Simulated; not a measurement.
**GaH2− (triplet): inputs that go wrong at a displaced geometry (v2)**

3 inputs are run for GaH2− (triplet) as typed; the log has to tell whether the result can be used and what must change.

Method: the settings change from run to run; program: unnamed code, Gaussian basis.

26 further runs of the same task are left out: 10 that didn't finish, 16 set aside as unsound or not needed. Runs told in other sessions of the task aren't counted.

## 1. The system

The geometry is a PBE0/def2-TZVPD stationary point (not a proven minimum) with its atoms shifted at random (size 0.100 Å). No spin-orbit coupling is included. The filled d shell of Ga may be among the frozen orbitals whatever the setting's name suggests.

3 atoms, charge -1, spin multiplicity 3.

Atoms are counted from 1 here; the program's logs count them from 0.

Bond lengths: Ga1–H2 1.613 Å, Ga1–H3 1.604 Å. Angles: H2–Ga1–H3 120.3°.

As a file:

```xyz
3
charge -1, multiplicity 3
Ga    0.0036   -0.0222   -0.0002
H    -0.1613    0.7843   -1.3876
H    -0.0847    0.7519    1.4022
```

## 2. Attempt 1

File in.yaml:

```yaml
crystal:
  periodic: [false, false, false]
  atoms:
    - {symbol: Ga, position_ang: [0.003556, -0.022209, -0.000211]}
    - {symbol: H, position_ang: [-0.161318, 0.784344, -1.387629]}
    - {symbol: H, position_ang: [-0.084697, 0.751920, 1.402215]}
basis:
  gaussian: {orbitals: STO-3G, point_charges: [{charge: 0.50, position_ang: [4.795, 0.312, 0.897]}]}
total_charge: -1
magnetization: {spin_polarized: false, initial_magnetization: 2}
correlation: {method: fic_mrcisd_q, electrons: outside_noble_gas, active_space: {window: {electrons: 4, orbitals: 4}, states: [{multiplicity: 3, irrep: Sigma, weights: [1]}]}}
```

Started as:

```sh
dft run in.yaml --threads 1 --pin off --events-out ev --progress --plain --max-ram 2393MiB
```

The log of the run:

```text
Functional definition: HF
  name "HF"
  cite "Fock, Z. Phys. 61, 126 (1930) doi:10.1007/BF01340294"
  parent pbe
  exchange = exact_x
  correlation = 0
227 factors; integrals over basis functions are off by at most 4.1e-8 eV
mean field evaluation 1: about -51755.1799 eV, gradient 1.5e1 eV
mean field evaluation 2: about -51755.1866 eV, gradient 1.5e1 eV
mean field evaluation 4: about -51749.3578 eV, gradient 1.7e1 eV
mean field evaluation 8: about -51756.9635 eV, gradient 5.0e0 eV
mean field evaluation 16: about -51757.3152 eV, gradient 9.5e-3 eV
mean field evaluation 32: about -51757.3126 eV, gradient 2.9e-2 eV
mean field evaluation 64: about -51757.1688 eV, gradient 4.3e-2 eV
mean field evaluation 96: about -51757.3147 eV, gradient 1.2e-2 eV
mean field -51757.31519672 eV, -1902.0462511112 hartree, gradient 2.9e-6 eV, S^2 2.000000; 12 other end points of the search recorded, 0 dependent functions left out
reference -51757.31519672 eV, -1902.0462511112 hartree; 18, 16 occupied and 2, 4 virtual orbitals, 227 factors
Error: the irrep Sigma is not accepted for these orbitals, which take A, or 1 to 1
```

It took 0.69 s on 1 thread of Arm Neoverse V1, shared host.

What is wrong: The run stopped with an error. The symmetry label isn't among those of the (sub)group in which the program labels its orbitals. Fix: name an irrep that the log lists.

## 3. Attempt 2

File in.yaml:

```yaml
crystal:
  periodic: [false, false, false]
  atoms:
    - {symbol: Ga, position_ang: [0.003556, -0.022209, -0.000211]}
    - {symbol: H, position_ang: [-0.161318, 0.784344, -1.387629]}
    - {symbol: H, position_ang: [-0.084697, 0.751920, 1.402215]}
basis:
  gaussian: {orbitals: STO-3G}
total_charge: -1
magnetization: {spin_polarized: false, initial_magnetization: 2}
correlation: {active_space: {ras: {orbitals: [7, 2, 2], electrons: 13, max_holes: 2, max_particles: 2}, fixed_orbitals: true}}
output: {forces: true}
```

Same command.

The log of the run:

```text
Functional definition: HF
  name "HF"
  cite "Fock, Z. Phys. 61, 126 (1930) doi:10.1007/BF01340294"
  parent pbe
  exchange = exact_x
  correlation = 0
200 factors; integrals over basis functions are off by at most 1.1e-5 eV
mean field evaluation 1: about -51753.7241 eV, gradient 1.5e1 eV
mean field evaluation 2: about -51753.7303 eV, gradient 1.5e1 eV
mean field evaluation 4: about -51747.9106 eV, gradient 1.7e1 eV
mean field evaluation 8: about -51755.5021 eV, gradient 5.0e0 eV
mean field evaluation 16: about -51755.8424 eV, gradient 1.1e-6 eV
mean field evaluation 32: about -51755.7256 eV, gradient 6.5e-1 eV
mean field evaluation 64: about -51755.8406 eV, gradient 3.5e-2 eV
mean field evaluation 96: about -51755.8369 eV, gradient 1.4e-2 eV
mean field evaluation 128: about -51747.9601 eV, gradient 1.7e1 eV
mean field evaluation 160: about -51755.8372 eV, gradient 7.8e-3 eV
mean field -51755.84240155 eV, -1901.9921268869 hartree, gradient 2.8e-6 eV, S^2 2.000000; 18 other end points of the search recorded, 0 dependent functions left out
reference -51755.84240155 eV, -1901.9921268869 hartree; 18, 16 occupied and 2, 4 virtual orbitals, 200 factors
Error: 13 electrons in 11 orbitals form no window around the highest filled level of the reference
```

Run time: 0.88 s. Hardware: 1 thread of Arm Neoverse V1, shared host.

Diagnosis: The run stopped with an error. The electron count of the restricted space is wrong. Cure: count the correlated electrons again.

## 4. Attempt 3

File in.yaml:

```yaml
crystal:
  periodic: [false, false, false]
  atoms:
    - {symbol: Ga, position_ang: [0.003556, -0.022209, -0.000211]}
    - {symbol: H, position_ang: [-0.161318, 0.784344, -1.387629]}
    - {symbol: H, position_ang: [-0.084697, 0.751920, 1.402215]}
basis:
  gaussian: {orbitals: STO-3G}
total_charge: -1
magnetization: {spin_polarized: false, initial_magnetization: 2}
correlation: {method: ccsd_t, frozen_orbitals: {Ga: 9}}
```

Same command.

The log of the run:

```text
Functional definition: HF
  name "HF"
  cite "Fock, Z. Phys. 61, 126 (1930) doi:10.1007/BF01340294"
  parent pbe
  exchange = exact_x
  correlation = 0
Error: "frozen_orbitals" has no count for H
```

It took 0.03 s on 1 thread of Arm Neoverse V1, shared host.

What is wrong: The run was refused. The frozen-orbital counts are incomplete or too large. Cure: leave frozen_orbitals out, or give each element a count that its core has.

## 5. How the runs ended

```tsv
attempt	level	ended	cause	time
1	MRCISD+Q(4,4)/STO-3G	stopped by an error	the symmetry label isn't among those of the (sub)group in which the program labels its orbitals	0.69 s
2	CISD/STO-3G	stopped by an error	the electron count of the restricted space is wrong	0.88 s
3	CCSD(T) on ROHF/STO-3G	refused	the frozen-orbital counts are incomplete or too large	0.03 s
```

2 stopped by an error, 1 refused.
